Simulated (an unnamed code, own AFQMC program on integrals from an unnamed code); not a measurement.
# GeHO (quartet): quantum Monte Carlo beside coupled cluster at angle O2–Ge1–H3 = 155.8°, cc-pVDZ, part 2 of 2

unnamed code, Gaussian basis, and an in-house AFQMC program on its integrals; all values are calculated; cc-pVDZ, frozen cores. The steps go on from the part before.

## (9) CCSDT(Q) on UHF

Contents of in.yaml:

```yaml
crystal:
  periodic: [false, false, false]
  atoms:
    - {symbol: Ge, position_ang: [0.000000, -0.162971, 0.198883]}
    - {symbol: O, position_ang: [0.000000, -0.699399, -1.576952]}
    - {symbol: H, position_ang: [0.000000, 0.862371, 1.378069]}
basis:
  gaussian: {orbitals: cc-pVDZ}
magnetization: {spin_polarized: true, initial_magnetization: 3}
correlation: {method: ccsdt_q, electrons: outside_noble_gas}
```

Started as:

```sh
> dft run in.yaml --threads 1 --pin off --events-out ev --progress --plain --max-ram 1382MiB
```

The log of the run, cut to the lines that bear on the results:

```text
Functional definition: HF
  name "HF"
  cite "Fock, Z. Phys. 61, 126 (1930) doi:10.1007/BF01340294"
  parent pbe
[...]
845 factors; integrals over basis functions are off by at most 1.7e-7 eV
[...]
mean field -58522.05251253 eV, -2150.6457621637 hartree, gradient 5.0e-6 eV, S^2 3.773861; 20 other end points of the search recorded, 0 dependent functions left out
determinant -58522.05251253 eV, -2150.6457621637 hartree, with singles and doubles -58528.27209423 eV, -2150.8743275751 hartree
determinant -58521.89973045 eV, -2150.6401475257 hartree, with singles and doubles -58528.09687014 eV, -2150.8678882087 hartree
determinant -58521.00944177 eV, -2150.6074300202 hartree, with singles and doubles -58527.26868624 eV, -2150.8374530119 hartree
determinant -58520.73559033 eV, -2150.5973661655 hartree, with singles and doubles -58526.96995392 eV, -2150.8264748013 hartree
[...]
determinant -58518.72499575 eV, -2150.5234781774 hartree, with singles and doubles -58525.18211805 eV, -2150.7607730452 hartree
determinant -58522.05251253 eV, -2150.6457621637 hartree, with singles and doubles -58528.27611637 eV, -2150.8744753861 hartree
determinant -58521.89973045 eV, -2150.6401475257 hartree, with singles and doubles -58528.09864837 eV, -2150.8679535573 hartree
15 core orbitals not correlated: weight in the atoms' cores, before any rotation towards them, 0.994 or more for the frozen orbitals, at most 0.007 for the correlated occupied ones
reference -58522.05251253 eV, -2150.6457621637 hartree; 7, 4 occupied and 24, 27 virtual orbitals, 845 factors
second order -5.47701383 eV of doubles, -0.00000000 eV of singles
cycle   1  -5.90903364 eV  change   -4.3e-1 eV  update   8.5e-2
[...]
cycle  45  -6.42757232 eV  change   -4.1e-7 eV  update   3.1e-7
perturbative correction -0.02044480 eV, -0.0007513324 hartree
Total energy: -58528.50052965 eV, -2150.8827224221 hartree
```

It took 24 s on 1 thread of Arm Neoverse V2, shared host; peak memory 0.25 GiB.

From the report: ⟨S²⟩ of the determinant 3.774 (pure quartet: 3.75); correlation -6.4480 eV; T1 0.025; largest double amplitude 0.10.

## (10) Phaseless AFQMC, CISD trial on UHF

It reads the integrals that the CCSD(T) run on this determinant wrote.

Started as:

```sh
> afqmc ham --method phaseless --trial cisd --walkers 60 --populations 1 --least-time 40 --time-step 0.005 --steps-per-block 50 --equilibration-blocks 28 --max-blocks 300 --target-error 0.0004 --factor-cut 1e-05 --start spin_pure --seed 1373 --release-times 0.24,0.51,0.99,1.62,2.4 --release-step 0.03 --release-every 4 --taylor-order 6
```

The log of the run:

```text
orbitals 31  electrons 7 4  factors 229 of 500
reference energy -2150.64575556 Eh
CCSD correlation -0.22871317 Eh in 17 cycles, weight of the determinant in the CISD state 0.8962
energy of the start -2150.873716 Eh
 block  time / (1/Eh)  mean weight  energy / Eh
     1     0.250  0.9972  -2150.872272
     2     0.500  1.0014  -2150.873089
     3     0.750  0.9988  -2150.879406
     4     1.000  0.9995  -2150.876986
     5     1.250  1.0006  -2150.876782
     6     1.500  1.0029  -2150.876952
     7     1.750  1.0004  -2150.879829
     8     2.000  0.9986  -2150.883005
     9     2.250  0.9987  -2150.878921
    10     2.500  1.0003  -2150.881577
    13     3.250  0.9986  -2150.882750
    17     4.250  0.9983  -2150.881942
    21     5.250  0.9992  -2150.879453
    25     6.250  0.9995  -2150.882783
    29     7.250  1.0013  -2150.878865
    33     8.250  1.0015  -2150.880809
    37     9.250  0.9995  -2150.883209
    41    10.250  0.9988  -2150.878806
    45    11.250  1.0011  -2150.880124
    49    12.250  1.0034  -2150.878100
    53    13.250  1.0004  -2150.880425
    57    14.250  0.9971  -2150.894566
    61    15.250  1.0029  -2150.875177
    65    16.250  0.9996  -2150.878924
    69    17.250  0.9977  -2150.878391
    73    18.250  1.0027  -2150.883180
    77    19.250  1.0010  -2150.880341
    81    20.250  1.0004  -2150.883672
    85    21.250  1.0004  -2150.877719
    89    22.250  0.9995  -2150.875610
    93    23.250  0.9996  -2150.884022
    97    24.250  0.9990  -2150.878130
   101    25.250  1.0027  -2150.880629
   105    26.250  1.0036  -2150.877876
   109    27.250  0.9984  -2150.879290
   113    28.250  1.0010  -2150.881429
   117    29.250  0.9988  -2150.880692
   121    30.250  0.9992  -2150.881160
   125    31.250  0.9980  -2150.876072
   129    32.250  1.0002  -2150.884704
   133    33.250  1.0009  -2150.877645
   137    34.250  1.0002  -2150.877563
   141    35.250  0.9991  -2150.886564
   145    36.250  1.0000  -2150.879339
   149    37.250  1.0002  -2150.877860
   153    38.250  1.0026  -2150.878381
   157    39.250  1.0016  -2150.884408
   161    40.250  1.0031  -2150.875551
   165    41.250  1.0030  -2150.877304
   169    42.250  1.0022  -2150.877195
   173    43.250  1.0015  -2150.886859
   177    44.250  1.0023  -2150.878652
   181    45.250  0.9993  -2150.879700
   185    46.250  0.9996  -2150.880049
   189    47.250  0.9964  -2150.885536
   193    48.250  1.0024  -2150.879269
   197    49.250  0.9991  -2150.878961
blocks merged  error / Eh  count
     1  0.000292  170
     2  0.000336  85
     4  0.000343  42
     8  0.000312  21
    16  0.000247  10
released: time / (1/Eh)  energy / Eh  error  mean overlap
  0.24  -2150.880886  0.000563  1.0111
  0.51  -2150.881560  0.000600  0.9990
  0.99  -2150.882274  0.000679  1.0014
  1.62  -2150.881693  0.000912  1.0114
  2.40  -2150.883102  0.000973  1.0020
energy -2150.880799 +/- 0.000343 Eh
```

Energy -58528.4482 ± 0.0093 eV. Caveats: constraint bias not in the error.

## (11) Phaseless AFQMC, single-determinant trial on UHF

It reads the integrals that the CCSD(T) run on this determinant wrote.

Started as:

```sh
> afqmc ham --method phaseless --trial hf --walkers 120 --populations 1 --least-time 40 --time-step 0.005 --steps-per-block 20 --equilibration-blocks 112 --max-blocks 600 --target-error 0.0012000000000000001 --factor-cut 1e-05 --start spin_pure --seed 125 --taylor-order 6
```

The log of the run:

```text
orbitals 31  electrons 7 4  factors 229 of 500
reference energy -2150.64575556 Eh
CCSD correlation -0.22871317 Eh in 17 cycles, weight of the determinant in the CISD state 0.8962
energy of the start -2150.646399 Eh
 block  time / (1/Eh)  mean weight  energy / Eh
     1     0.100  0.9999  -2150.709855
     2     0.200  1.0016  -2150.748825
     3     0.300  1.0022  -2150.797896
     4     0.400  0.9995  -2150.800446
     5     0.500  1.0021  -2150.816382
     6     0.600  1.0014  -2150.834217
     7     0.700  1.0017  -2150.852171
     8     0.800  1.0024  -2150.869553
     9     0.900  0.9998  -2150.860502
    10     1.000  0.9983  -2150.849137
    18     1.800  1.0004  -2150.849808
    35     3.500  1.0005  -2150.869441
    52     5.200  0.9993  -2150.863819
    69     6.900  0.9989  -2150.871503
    86     8.600  1.0002  -2150.913023
   103    10.300  0.9999  -2150.886183
   120    12.000  1.0008  -2150.892499
   137    13.700  1.0014  -2150.912382
   154    15.400  0.9999  -2150.882152
   171    17.100  0.9984  -2150.850846
   188    18.800  1.0017  -2150.863125
   205    20.500  1.0009  -2150.871145
   222    22.200  0.9994  -2150.901040
   239    23.900  1.0024  -2150.879982
   256    25.600  1.0022  -2150.873135
   273    27.300  1.0000  -2150.876122
   290    29.000  1.0008  -2150.907198
   307    30.700  1.0002  -2150.887849
   324    32.400  1.0002  -2150.890997
   341    34.100  0.9983  -2150.881388
   358    35.800  0.9995  -2150.856646
   375    37.500  1.0021  -2150.849175
   392    39.200  0.9997  -2150.914898
   409    40.900  1.0015  -2150.860263
   426    42.600  0.9982  -2150.870513
   443    44.300  0.9899  -2150.874127
   460    46.000  0.9984  -2150.900652
   477    47.700  0.9994  -2150.885170
   494    49.400  1.0004  -2150.919244
   511    51.100  0.9992  -2150.870810
   528    52.800  1.0004  -2150.868053
   545    54.500  1.0002  -2150.871496
   562    56.200  1.0001  -2150.872207
   579    57.900  0.9981  -2150.881696
   596    59.600  1.0016  -2150.859618
   613    61.300  1.0008  -2150.879323
   630    63.000  0.9984  -2150.890850
   647    64.700  0.9987  -2150.866352
   664    66.400  1.0014  -2150.898718
   681    68.100  1.0008  -2150.832994
   698    69.800  1.0004  -2150.868808
blocks merged  error / Eh  count
     1  0.000785  600
     2  0.001000  300
     4  0.001252  150
     8  0.001507  75
    16  0.001663  37
    32  0.001731  18
    64  0.001586  9
energy -2150.877602 +/- 0.001731 Eh
```

Hardware: 1 thread of Arm Neoverse V2, shared host.

Energy -58528.3612 ± 0.0471 eV. Caveats: constraint bias not in the error.

## (12) Free-projection AFQMC, CISD trial on UHF

It reads the integrals that the CCSD(T) run on this determinant wrote.

Started as:

```sh
> afqmc ham --method free --trial cisd --walkers 60 --time-step 0.03 --max-blocks 80 --target-error 0.0004 --factor-cut 1e-05 --seed 3107 --times 0,0.21,0.42,0.81,1.2,1.8,2.4,3 --taylor-order 8
```

The log of the run:

```text
orbitals 31  electrons 7 4  factors 229 of 500
reference energy -2150.64575556 Eh
CCSD correlation -0.22871317 Eh in 17 cycles, weight of the determinant in the CISD state 0.8962
repeat  energy at the last time / Eh  error
    10  -2150.882120  0.001318
    20  -2150.881827  0.000880
    30  -2150.882037  0.000714
    40  -2150.881662  0.000588
    50  -2150.881446  0.000535
    60  -2150.881423  0.000476
    70  -2150.881277  0.000424
    80  -2150.880961  0.000399
time / (1/Eh)  energy / Eh  error  mean overlap
  0.00  -2150.874324  0.000178  1.1153
  0.21  -2150.877574  0.000216  1.1202
  0.42  -2150.879335  0.000224  1.1160
  0.81  -2150.880765  0.000265  1.1210
  1.20  -2150.881169  0.000311  1.1218
  1.80  -2150.881579  0.000374  1.1152
  2.40  -2150.881474  0.000410  1.1387
  3.00  -2150.880961  0.000399  1.1729
energy -2150.880961 +/- 0.000399 Eh
```

Energy -58528.4526 ± 0.0109 eV. Caveats: remainder of the start not in the error.

## (13) AFQMC on the ladder

On the UHF determinant, counted from CCSDT(Q) (a yardstick, not exact):

```csv
level,energy (eV),from CCSDT(Q) (meV),statistical error (meV)
HF,-58522.0523,+6448.2,
MP2,-58527.5293,+971.2,
CCSD,-58528.2759,+224.6,
CCSD(T),-58528.4335,+67.0,
CCSDT(Q),-58528.5005,0.0,
"Phaseless AFQMC, CISD trial, step 0.005, 60 walkers",-58528.4482,+52.4,9.3
"Phaseless AFQMC, single-determinant trial, step 0.005, 120 walkers",-58528.3612,+139.3,47.1
"Free-projection AFQMC, CISD trial, step 0.03, 60 walkers",-58528.4526,+47.9,10.9
```

The functionals' totals stand on their own zeros and serve differences with other points: PBE -58564.695 eV; r2SCAN -58574.255 eV; PBE0 -58566.155 eV; B3LYP -58576.665 eV; wB97M-V -58571.574 eV; B2PLYP -58562.324 eV.

## (14) Outcome

What follows sums up all 2 parts.

| quantity | value |
| --- | --- |
| CCSD(T) on UHF from CCSDT(Q) | +67.0 meV |
| Phaseless AFQMC, CISD trial on UHF from CCSDT(Q) | +52.4 ± 9.3 meV |
| Phaseless AFQMC, single-determinant trial on UHF from CCSDT(Q) | +139.3 ± 47.1 meV |
| Free-projection AFQMC, CISD trial on UHF from CCSDT(Q) | +47.9 ± 10.9 meV |

On UHF the phaseless walk with the CISD trial lies +52.4 meV from CCSDT(Q), 6 times its error bar. Free projection has no constraint; at the last time it gives +47.9 ± 10.9 meV, and from a start that isn't spin pure other spins can mix in. Error bars are statistical and leave out the constraint, the time step and what remains of the start.
